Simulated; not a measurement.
# C3H8BN: one molecule under many settings, part 2 of 2

Gaussian basis; the settings change from run to run.

## 7. LC-wPBE/def2-TZVPP

This run has multiplicity 3, high accuracy.

in.yaml

```yaml
crystal:
  periodic: [false, false, false]
  atoms:
    - {symbol: B, position_ang: [-0.159378, 0.370526, -1.851008]}
    - {symbol: N, position_ang: [0.038320, 0.124930, -0.488303]}
    - {symbol: C, position_ang: [1.288410, 0.426593, 0.178711]}
    - {symbol: C, position_ang: [-0.969881, -0.427908, 0.300754]}
    - {symbol: C, position_ang: [-0.894068, -0.703288, 1.600305]}
    - {symbol: H, position_ang: [-1.217949, 0.095525, -2.333181]}
    - {symbol: H, position_ang: [0.732451, 0.845650, -2.488720]}
    - {symbol: H, position_ang: [1.725996, -0.479283, 0.608866]}
    - {symbol: H, position_ang: [1.131245, 1.145073, 0.988767]}
    - {symbol: H, position_ang: [1.983074, 0.849711, -0.542939]}
    - {symbol: H, position_ang: [-1.878035, -0.630339, -0.255617]}
    - {symbol: H, position_ang: [-0.009813, -0.518613, 2.195580]}
    - {symbol: H, position_ang: [-1.749971, -1.133475, 2.101687]}
basis:
  gaussian: {orbitals: def2-TZVPP}
magnetization: {spin_polarized: true, initial_magnetization: 2}
hamiltonian: {xc: {name: LC-wPBE}}
accuracy: high
output: {forces: true}
```

Run with:

```bash
$ dft run in.yaml --threads 4 --pin off --events-out ev --progress --plain --max-ram 10444MiB
```

Standard output, cut to the lines that bear on the results:

```text
Functional definition: LC-wPBE
  name "LC-wPBE"
  cite "Vydrov & Scuseria, J. Chem. Phys. 125, 234109 (2006) doi:10.1063/1.2409292"
  cite "Heyd & Scuseria, J. Chem. Phys. 120, 7274 (2004) doi:10.1063/1.1668634"
  cite "Ernzerhof & Perdew, J. Chem. Phys. 109, 3313 (1998) doi:10.1063/1.476928"
  cite "Perdew, Burke & Ernzerhof, Phys. Rev. Lett. 77, 3865 (1996) doi:10.1103/PhysRevLett.77.3865"
  parent pbe
[...]
4846 factors; integrals over basis functions are off by at most 3.0e-8 eV
822 factors; integrals over basis functions are off by at most 2.7e-9 eV
[...]
mean field -5402.11289962 eV, -198.5239873775 hartree, gradient 1.8e-8 eV, S^2 2.016611; 0 other end points of the search recorded, 0 dependent functions left out
[...]
reference -5402.11289962 eV, -198.5239873775 hartree; 20, 18 occupied and 247, 249 virtual orbitals, 4846 factors
[...]
Atom 3 at    -0.969881    -0.427908     0.300754 Å, force    -0.167636     2.171082    -9.571656 eV/Å
Atom 4 at    -0.894068    -0.703288     1.600305 Å, force     0.762978    -1.729257     8.610155 eV/Å
Atom 5 at    -1.217949     0.095525    -2.333181 Å, force     0.041139     0.008883     0.027874 eV/Å
Atom 6 at     0.732451     0.845650    -2.488720 Å, force     0.000092    -0.009934     0.042956 eV/Å
Atom 7 at     1.725996    -0.479283     0.608866 Å, force    -0.009158     0.121425    -0.104649 eV/Å
Atom 8 at     1.131245     1.145073     0.988767 Å, force     0.053031    -0.047044    -0.144086 eV/Å
Atom 9 at     1.983074     0.849711    -0.542939 Å, force    -0.039223    -0.025618     0.047927 eV/Å
Atom 10 at    -1.878035    -0.630339    -0.255617 Å, force     0.160085     0.054275     0.019047 eV/Å
Atom 11 at    -0.009813    -0.518613     2.195580 Å, force    -0.149803    -0.065751     0.047441 eV/Å
Atom 12 at    -1.749971    -1.133475     2.101687 Å, force     0.146164     0.035194     0.077515 eV/Å
Dipole moment:     0.151512    -0.043361     0.423407 e Å
```

Wall time 24 s (4 threads of Intel Xeon Platinum 8488C, shared host); peak memory 2.5 GiB.

Largest force 9.816 eV/Å, dipole 2.17 D, ⟨S²⟩ 2.017.

## 8. PBEsol/aug-cc-pVDZ

Options: D3(BJ) with three-body dispersion.

in.yaml, as its differences from that of step 7:

```diff
@@ -17,6 +17,4 @@
 basis:
-  gaussian: {orbitals: def2-TZVPP}
-magnetization: {spin_polarized: true, initial_magnetization: 2}
-hamiltonian: {xc: {name: LC-wPBE}}
-accuracy: high
+  gaussian: {orbitals: aug-cc-pVDZ}
+hamiltonian: {xc: {name: PBEsol}, dispersion: d3bjatm}
 output: {forces: true}
```

Launched as before.

Standard output, cut to the lines that bear on the results:

```text
Functional definition: PBEsol
  name "PBEsol"
  cite "Perdew et al., Phys. Rev. Lett. 100, 136406 (2008) doi:10.1103/PhysRevLett.100.136406"
  cite "Perdew, Burke & Ernzerhof, Phys. Rev. Lett. 77, 3865 (1996) doi:10.1103/PhysRevLett.77.3865"
  parent pbesol
[...]
1641 factors; their error is unknown
[...]
mean field -5377.19010083 eV, -197.6080914152 hartree, gradient 1.3e-5 eV, S^2 0.000000; 0 other end points of the search recorded, 0 dependent functions left out
[...]
reference -5377.19020689 eV, -197.6080953128 hartree; 19, 19 occupied and 168, 168 virtual orbitals, 1641 factors
Total energy: -5377.28639208 eV, -197.6116300535 hartree
Atom 0 at    -0.159378     0.370526    -1.851008 Å, force    -0.012447     0.019142    -0.103452 eV/Å
Atom 1 at     0.038320     0.124930    -0.488303 Å, force     0.082327     0.015779     0.063332 eV/Å
[...]
Atom 3 at    -0.969881    -0.427908     0.300754 Å, force     0.119666     0.165310    -0.522714 eV/Å
Atom 4 at    -0.894068    -0.703288     1.600305 Å, force     0.074885    -0.074849     0.437372 eV/Å
Atom 5 at    -1.217949     0.095525    -2.333181 Å, force    -0.370453    -0.105619    -0.127027 eV/Å
Atom 6 at     0.732451     0.845650    -2.488720 Å, force     0.328466     0.163688    -0.186375 eV/Å
Atom 7 at     1.725996    -0.479283     0.608866 Å, force     0.207340    -0.466456     0.227845 eV/Å
Atom 8 at     1.131245     1.145073     0.988767 Å, force    -0.093655     0.356827     0.420320 eV/Å
Atom 9 at     1.983074     0.849711    -0.542939 Å, force     0.347022     0.216064    -0.380966 eV/Å
Atom 10 at    -1.878035    -0.630339    -0.255617 Å, force    -0.505400    -0.104736    -0.344213 eV/Å
Atom 11 at    -0.009813    -0.518613     2.195580 Å, force     0.508927     0.104645     0.348811 eV/Å
Atom 12 at    -1.749971    -1.133475     2.101687 Å, force    -0.468864    -0.238153     0.286852 eV/Å
Dipole moment:     0.150474    -0.001628     0.242877 e Å
```

Wall time 2 s (4 threads of Intel Xeon Platinum 8488C, shared host).

Largest force 0.626 eV/Å, dipole 1.37 D.

## 9. PBEsol/aug-pcseg-2

Options: charge -1, multiplicity 2, atoms shaken by 0.08 Å.

in.yaml

```yaml
crystal:
  periodic: [false, false, false]
  atoms:
    - {symbol: B, position_ang: [-0.218044, 0.448167, -1.767366]}
    - {symbol: N, position_ang: [-0.108994, 0.264134, -0.411389]}
    - {symbol: C, position_ang: [1.227173, 0.501386, 0.162940]}
    - {symbol: C, position_ang: [-0.963947, -0.592370, 0.288472]}
    - {symbol: C, position_ang: [-0.868314, -0.444372, 1.598986]}
    - {symbol: H, position_ang: [-1.070167, 0.095089, -2.387152]}
    - {symbol: H, position_ang: [0.830887, 0.810394, -2.480986]}
    - {symbol: H, position_ang: [1.538449, -0.562915, 0.521343]}
    - {symbol: H, position_ang: [1.112049, 1.003628, 0.972534]}
    - {symbol: H, position_ang: [1.862136, 0.875589, -0.472383]}
    - {symbol: H, position_ang: [-1.912487, -0.641045, -0.250821]}
    - {symbol: H, position_ang: [0.111208, -0.533359, 2.160551]}
    - {symbol: H, position_ang: [-1.683321, -1.176478, 1.947761]}
basis:
  gaussian: {orbitals: aug-pcseg-2}
total_charge: -1
magnetization: {spin_polarized: true, initial_magnetization: 1}
hamiltonian: {xc: {name: PBEsol}}
output: {forces: true}
```

Launched as before.

Standard output, cut to the lines that bear on the results:

```text
Functional definition: PBEsol
  name "PBEsol"
  cite "Perdew et al., Phys. Rev. Lett. 100, 136406 (2008) doi:10.1103/PhysRevLett.100.136406"
  cite "Perdew, Burke & Ernzerhof, Phys. Rev. Lett. 77, 3865 (1996) doi:10.1103/PhysRevLett.77.3865"
  parent pbesol
[...]
1480 factors; their error is unknown
[...]
a density is far from that of the atoms, so the factors are made again for it
2530 factors; integrals over basis functions are off by at most 8.8e-4 eV
mean field -5376.05244242 eV, -197.5662832397 hartree, gradient 2.5e-7 eV, S^2 0.751278; 0 other end points of the search recorded, 0 dependent functions left out
[...]
reference -5376.05250057 eV, -197.5662853768 hartree; 20, 19 occupied and 394, 395 virtual orbitals, 2530 factors
Total energy: -5376.05250057 eV, -197.5662853768 hartree
[...]
Atom 3 at    -0.963947    -0.592370     0.288472 Å, force     0.544018     3.621754    -2.243238 eV/Å
Atom 4 at    -0.868314    -0.444372     1.598986 Å, force    -1.201255    -3.804988     4.190303 eV/Å
Atom 5 at    -1.070167     0.095089    -2.387152 Å, force    -2.431566    -0.815060    -1.189601 eV/Å
Atom 6 at     0.830887     0.810394    -2.480986 Å, force    -1.262421    -0.173827     1.077132 eV/Å
Atom 7 at     1.538449    -0.562915     0.521343 Å, force     0.157172     1.366629    -0.477767 eV/Å
Atom 8 at     1.112049     1.003628     0.972534 Å, force    -0.471066     3.853808     5.668323 eV/Å
Atom 9 at     1.862136     0.875589    -0.472383 Å, force     3.465850     2.206981    -3.835936 eV/Å
Atom 10 at    -1.912487    -0.641045    -0.250821 Å, force    -0.175399    -0.664576     0.065164 eV/Å
Atom 11 at     0.111208    -0.533359     2.160551 Å, force    -1.076650     0.509622    -0.488132 eV/Å
Atom 12 at    -1.683321    -1.176478     1.947761 Å, force     0.887345     1.003801     0.903605 eV/Å
Dipole moment:    -0.092992    -1.800498     0.704085 e Å
```

It took 2.6 min on 4 threads of Intel Xeon Platinum 8488C, shared host; peak memory 3.5 GiB.

Largest force 8.374 eV/Å, ⟨S²⟩ 0.751.

## 10. B2PLYP/aug-cc-pVTZ

Options: charge +1, multiplicity 2, density fitting with cc-pVTZ-jkfit, finite nuclei, the search for lower states set to full.

in.yaml

```yaml
crystal:
  periodic: [false, false, false]
  atoms:
    - {symbol: B, position_ang: [-0.159378, 0.370526, -1.851008]}
    - {symbol: N, position_ang: [0.038320, 0.124930, -0.488303]}
    - {symbol: C, position_ang: [1.288410, 0.426593, 0.178711]}
    - {symbol: C, position_ang: [-0.969881, -0.427908, 0.300754]}
    - {symbol: C, position_ang: [-0.894068, -0.703288, 1.600305]}
    - {symbol: H, position_ang: [-1.217949, 0.095525, -2.333181]}
    - {symbol: H, position_ang: [0.732451, 0.845650, -2.488720]}
    - {symbol: H, position_ang: [1.725996, -0.479283, 0.608866]}
    - {symbol: H, position_ang: [1.131245, 1.145073, 0.988767]}
    - {symbol: H, position_ang: [1.983074, 0.849711, -0.542939]}
    - {symbol: H, position_ang: [-1.878035, -0.630339, -0.255617]}
    - {symbol: H, position_ang: [-0.009813, -0.518613, 2.195580]}
    - {symbol: H, position_ang: [-1.749971, -1.133475, 2.101687]}
basis:
  gaussian: {orbitals: aug-cc-pVTZ, fitting: {mean_field: cc-pVTZ-jkfit}, nuclear_model: gaussian}
total_charge: 1
magnetization: {spin_polarized: true, initial_magnetization: 1}
hamiltonian: {xc: {name: B2PLYP}}
scf: {lower_state_search: full}
```

The command is unchanged.

Standard output, cut to the lines that bear on the results:

```text
Functional definition: B2PLYP
  name "B2PLYP"
  cite "Grimme, J. Chem. Phys. 124, 034108 (2006) doi:10.1063/1.2148954"
  cite "Becke, Phys. Rev. A 38, 3098 (1988) doi:10.1103/PhysRevA.38.3098"
  cite "Lee, Yang & Parr, Phys. Rev. B 37, 785 (1988) doi:10.1103/PhysRevB.37.785"
[...]
635 factors; integrals over basis functions are off by at most 6.9e-1 eV
[...]
mean field -5389.21849464 eV, -198.0501267347 hartree, gradient 3.5e-6 eV, S^2 0.778822; 3 other end points of the search recorded, 0 dependent functions left out
5 core orbitals not correlated: weight in the atoms' cores, before any rotation towards them, 1.000 or more for the frozen orbitals, at most 0.000 for the correlated occupied ones
reference -5389.21867267 eV, -198.0501332769 hartree; 14, 13 occupied and 395, 396 virtual orbitals, 635 factors
second order -25.57851031 eV of doubles, -0.00000000 eV of singles
Total energy: -5396.12487045 eV, -198.3039313643 hartree
```

It took 26 s on 4 threads of Intel Xeon Platinum 8488C, shared host; peak memory 1.4 GiB.

⟨S²⟩ 0.779.

## 11. The runs in one table

```
                 level  charge  multiplicity               geometry  functions  energy (eV)     time
B2GP-PLYP/x2c-TZVPPall      -1             2                relaxed        267    -5404.710      6 s
   revPBE0/aug-pcseg-2       0             1                relaxed        414    -5408.037      6 s
       BLYP/def2-TZVPP       0             3                 shaken        267    -5403.439    6.5 s
       wB97/def2-TZVPD       0             1                relaxed        257    -5408.667    5.5 s
    r2SCAN0/def2-TZVPP       0             1  relaxed, point charge        267    -5405.983    4.1 s
    LC-wPBE/def2-TZVPP       0             3                relaxed        267    -5402.113     24 s
    PBEsol/aug-cc-pVDZ       0             1                relaxed        187    -5377.286      2 s
    PBEsol/aug-pcseg-2      -1             2                 shaken        414    -5376.053  2.6 min
    B2PLYP/aug-cc-pVTZ       1             2                relaxed        414    -5396.125     26 s
```

## 12. Summary of results

What follows sums up all 2 parts.

```
                                         quantity                        value
                                             runs                            9
                                         quickest      PBEsol/aug-cc-pVDZ, 2 s
                                          slowest  PBEsol/aug-pcseg-2, 2.6 min
spread of total energies, same state and geometry                      31.4 eV
```

**Reading.** PBEsol/aug-pcseg-2 took 80 times as long as PBEsol/aug-cc-pVDZ. The jobs differ in tasks and options as well as level. The totals spread over 31 eV; they can't be compared across methods or bases. At the PBE0-D4/def2-TZVP geometry and in the same state, the sound runs without point charges leave forces up to 0.63 eV/Å (PBEsol/aug-cc-pVDZ).
